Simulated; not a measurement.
# Co3W: a stacking-fault curve, part 2 of 2

This session takes Co3W and sets out to slide the crystal rigidly across a (1 0 0) plane.

DFT PBEsol, scalar-relativistic, plane waves, PAW. Earlier steps stand in the parts before.

**6. f = 0.100**

File input.yaml:

```yaml
crystal:
  lattice:
    - [0.0, -3.5505645895, 0.0]
    - [0.0, 0.0, -3.5505645895]
    - [10.6516937686, -0.355056459, 0.0]
  atoms:
    - { symbol: Co, position: [0.4916683333, 0.0, 0.0833166667], spin: -0.25 }
    - { symbol: Co, position: [0.458335, 0.0, 0.41665], spin: -0.25 }
    - { symbol: Co, position: [0.4250016667, 0.0, 0.7499833333], spin: -0.25 }
    - { symbol: Co, position: [0.9916683333, 0.5, 0.0833166667], spin: -0.25 }
    - { symbol: Co, position: [0.958335, 0.5, 0.41665], spin: -0.25 }
    - { symbol: Co, position: [0.9250016667, 0.5, 0.7499833333], spin: -0.25 }
    - { symbol: Co, position: [0.4750016667, 0.5, 0.2499833333], spin: -0.25 }
    - { symbol: Co, position: [0.4416683333, 0.5, 0.5833166667], spin: -0.25 }
    - { symbol: Co, position: [0.408335, 0.5, 0.91665], spin: -0.25 }
    - { symbol: W, position: [-0.091665, 1.0, 0.91665] }
    - { symbol: W, position: [-0.0249983333, 1.0, 0.2499833333] }
    - { symbol: W, position: [-0.0583316667, 1.0, 0.5833166667] }
basis:
  ecutwfc: 420
kpoints:
  mp_grid: { grid: [13, 13, 5] }
hamiltonian:
  xc: pbesol
scf:
  occupations: { method: gaussian, width: 0.15 }
output:
  forces: true
  stress: true
  eigenvalues: true
  populations: true
magnetization:
  spin_polarized: true
```

The run is started by

```console
$ dft run input.yaml --threads 2 --pin off --max-ram 5120MiB --backend cpu --events-out ev --progress --plain --runs-dir out
```

Log:

```text
Warning: RAYON_NUM_THREADS=2 ignored (pool sized by the plan → 2); use --threads N
Engine: dft, x86_64-unknown-linux-gnu
Pseudopotentials: kind: paw
Pseudopotential: Co, paw, valence charge 17, recommended cutoff 420 eV (normal), Co.paw
Pseudopotential: W, paw, valence charge 14, recommended cutoff 420 eV (normal), W.paw
Functional definition: PBEsol
  exchange = pbesol_x
  correlation = pbesol_c
Crystal: 12 atoms, lattice volume = 134.281 Å³
Basis set: ecut = 420 eV, 2603 PW (Γ), exchange–correlation on 48×48×144 points (8 copies of the dense FFT grid, shifted against one another)
Bands: 119, of which v1, the nominal top of the filled ones, is band 98 counted from 1 (97 counted from 0)
Symmetry: 2 space group operations
Space group: Pm (ITA 6), of the structure as read, at distance tolerance 5.1e-5 Å
Magnetic group: BNS 6.18 (UNI 25), of the structure as read, at distance tolerance 5.1e-5 Å
k-points: 231 of 845 (time reversal used)
Non-local potential: Co, projectors of the file, l = 0: 3, l = 1: 2, l = 2: 3, l = 3: 1
Non-local potential: W, projectors of the file, l = 0: 3, l = 1: 2, l = 2: 2, l = 3: 1
PAW form: soft (Blöchl's): semilocal exchange-correlation on the pseudo side does not see the compensation charge
PAW frozen core: Co, regenerated for the run's functional, and the local potential with it (the file was generated under x = pbe(κ = 0.804, μ = 0.2195149727645171), c = pbe(β = 0.06672455060314922))
PAW frozen core: W, regenerated for the run's functional, and the local potential with it (the file was generated under x = pbe(κ = 0.804, μ = 0.2195149727645171), c = pbe(β = 0.06672455060314922))
PAW one-centre angular grid: Co, 590 points (default); XC on 64 Gauss nodes
PAW one-centre angular grid: W, 590 points (default); XC on 64 Gauss nodes
Initial density: superposition of atomic densities (chi_scale 0.1, normalization cell)
Starting moments: Σ|m| = 2.25 μB on 9 of 12 sites
Initial wavefunctions: pseudopotential atomic-orbital guess
Functional: x = pbesol(κ = 0.804, μ = 0.12345679012345678), c = pbesol(β = 0.046)
SCF iter   1: F=—  HF=-76604.361197 eV  |F-HF|=—  |Δ(HF+E_count)|=         —  Δρ=9.40e-2 (↑5.72e-2 ↓9.40e-2)  dr2=1.67e1  dr2_m=5.46e-1  M=-0.448 μB ∫|m|=0.668 μB  β_m=0.30  ethr=3.10e-3  ⟨swp⟩=4.9  Hψ=167736  notcnv=0  defer=43
Mixer restart at iter 1: flushing history
preconditioner: auto → Kerker (q_TF=auto, 2.903 Å⁻¹)  [metal: Δε(μ)=0.000 eV  Ē_g=5.377 eV  σ=0.150 eV  W_gap=0.00  n_scr=58 (ndim 8)  ℏωp=31.9 eV  f_vac=0.000  D(μ)=9.85/eV (n_scr^D=104)]
spin=Collinear: Kerker preconditioning applied to the charge; magnetization (m = ρ↑ − ρ↓) channel mixes plain (no charge-response kernel on spin).
SCF iter   2: F=—  HF=-76597.321903 eV  |F-HF|=—  |Δ(HF+E_count)|=    7.04e0  Δρ=2.77e-2 (↑2.66e-2 ↓2.77e-2)  dr2=3.56e0  dr2_m=1.72e-1  M=-0.625 μB ∫|m|=0.882 μB  β_m=0.33  ethr=3.10e-3  ⟨swp⟩=2.0  Hψ=89473  notcnv=0  defer=4104
SCF iter   3: F=—  HF=-76601.051453 eV  |F-HF|=—  |Δ(HF+E_count)|=    3.73e0  Δρ=2.47e-2 (↑2.47e-2 ↓1.93e-2)  dr2=3.23e0  dr2_m=7.06e-2  M=-0.650 μB ∫|m|=0.926 μB  β_m=0.66  ethr=1.83e-3  ⟨swp⟩=2.0  Hψ=64018  notcnv=0  defer=4233
SCF iter   4: F=—  HF=-76607.389985 eV  |F-HF|=—  |Δ(HF+E_count)|=         —  Δρ=1.97e-2 (↑1.79e-2 ↓1.97e-2)  dr2=2.07e0  dr2_m=1.27e-3  M=-0.703 μB ∫|m|=1.028 μB  β_m=0.66  ethr=1.66e-3  ⟨swp⟩=2.9  Hψ=91206  notcnv=0  defer=4235
Mixer restart at iter 4: flushing history
SCF iter   5: F=—  HF=-76607.521502 eV  |F-HF|=—  |Δ(HF+E_count)|=   1.32e-1  Δρ=1.73e-2 (↑1.54e-2 ↓1.73e-2)  dr2=5.68e-1  dr2_m=1.44e-3  M=-0.622 μB ∫|m|=0.935 μB  β_m=0.53  ethr=1.06e-3  ⟨swp⟩=2.3  Hψ=87095  notcnv=0  defer=5173
SCF iter   6: F=—  HF=-76607.362901 eV  |F-HF|=—  |Δ(HF+E_count)|=   1.59e-1  Δρ=3.42e-3 (↑3.24e-3 ↓3.42e-3)  dr2=9.32e-2  dr2_m=3.60e-5  M=-0.666 μB ∫|m|=0.989 μB  β_m=0.60  ethr=2.91e-4  ⟨swp⟩=2.0  Hψ=81607  notcnv=0  defer=5173
SCF iter   7: F=—  HF=-76607.352748 eV  |F-HF|=—  |Δ(HF+E_count)|=   1.02e-2  Δρ=2.80e-3 (↑2.72e-3 ↓2.80e-3)  dr2=1.91e-2  dr2_m=7.79e-6  M=-0.657 μB ∫|m|=0.981 μB  β_m=0.80  ethr=4.78e-5  ⟨swp⟩=2.2  Hψ=82517  notcnv=0  defer=4707
SCF iter   8: F=—  HF=-76607.355789 eV  |F-HF|=—  |Δ(HF+E_count)|=   3.04e-3  Δρ=1.21e-3 (↑1.20e-3 ↓1.21e-3)  dr2=4.30e-3  dr2_m=2.75e-6  M=-0.664 μB ∫|m|=0.992 μB  β_m=0.60  ethr=9.81e-6  ⟨swp⟩=2.0  Hψ=92314  notcnv=0  defer=4685
SCF iter   9: F=—  HF=-76607.355647 eV  |F-HF|=—  |Δ(HF+E_count)|=   1.42e-4  Δρ=2.33e-4 (↑1.87e-4 ↓2.33e-4)  dr2=3.84e-4  dr2_m=3.13e-6  M=-0.665 μB ∫|m|=0.993 μB  β_m=0.65  ethr=2.20e-6  ⟨swp⟩=2.0  Hψ=96626  notcnv=0  defer=4685
SCF iter  10: F=—  HF=-76607.355616 eV  |F-HF|=—  |Δ(HF+E_count)|=   3.09e-5  Δρ=1.25e-4 (↑7.37e-5 ↓1.25e-4)  dr2=5.08e-5  dr2_m=2.51e-6  M=-0.666 μB ∫|m|=0.995 μB  β_m=0.83  ethr=1.97e-7  ⟨swp⟩=1.4  Hψ=55893  notcnv=0  defer=4685
SCF iter  11: F=—  HF=-76607.355608 eV  |F-HF|=—  |Δ(HF+E_count)|=   8.23e-6  Δρ=1.00e-4 (↑1.00e-4 ↓8.26e-5)  dr2=2.67e-5  dr2_m=1.31e-6  M=-0.668 μB ∫|m|=0.998 μB  β_m=0.71  ethr=2.61e-8  ⟨swp⟩=2.0  Hψ=77965  notcnv=0  defer=4685
SCF iter  12: F=—  HF=-76607.355607 eV  |F-HF|=—  |Δ(HF+E_count)|=   1.02e-6  Δρ=6.91e-5 (↑6.91e-5 ↓2.95e-5)  dr2=7.35e-6  dr2_m=1.23e-6  M=-0.669 μB ∫|m|=1.000 μB  β_m=0.78  ethr=1.37e-8  ⟨swp⟩=2.0  Hψ=74676  notcnv=0  defer=4685
SCF iter  13: F=—  HF=-76607.355607 eV  |F-HF|=—  |Δ(HF+E_count)|=   2.44e-7  Δρ=5.21e-5 (↑3.27e-5 ↓5.21e-5)  dr2=1.08e-6  dr2_m=2.09e-6  M=-0.672 μB ∫|m|=1.004 μB  β_m=0.89  ethr=3.77e-9  ⟨swp⟩=2.0  Hψ=77197  notcnv=0  defer=4685
SCF iter  14: F=—  HF=-76607.355607 eV  |F-HF|=—  |Δ(HF+E_count)|=   1.55e-7  Δρ=4.05e-5 (↑4.05e-5 ↓3.94e-5)  dr2=5.57e-7  dr2_m=1.84e-6  M=-0.673 μB ∫|m|=1.005 μB  β_m=0.94  ethr=5.52e-10  ⟨swp⟩=2.1  Hψ=71355  notcnv=0  defer=4685
SCF iter  15: F=—  HF=-76607.355608 eV  |F-HF|=—  |Δ(HF+E_count)|=   1.18e-6  Δρ=8.67e-5 (↑2.29e-5 ↓8.67e-5)  dr2=9.82e-6  dr2_m=1.62e-6  M=-0.676 μB ∫|m|=1.011 μB  β_m=0.16  ethr=2.85e-10  ⟨swp⟩=2.0  Hψ=100717  notcnv=0  defer=4685  recentre
```

Run time: 3.8 min. Hardware: 2 threads of AMD EPYC 9R45 (Zen 5), shared host.

It was stopped at the time limit.

**7. Results of the scan**

| point | energy above the reference (meV/cell) | pressure (GPa) | largest force (eV/Å) |
| --- | --- | --- | --- |
| f = 0.200 | 1824.6 | 6.0 | 4.08 |

**8. Summary of results**

This closing draws on all 2 parts.

| quantity | value |
| --- | --- |
| points finished | 1 |
| costliest of them | 1824.6 meV/cell at f = 0.200 |

In words: These few points are not enough to trace the curve. Spin-orbit coupling is left out for W.
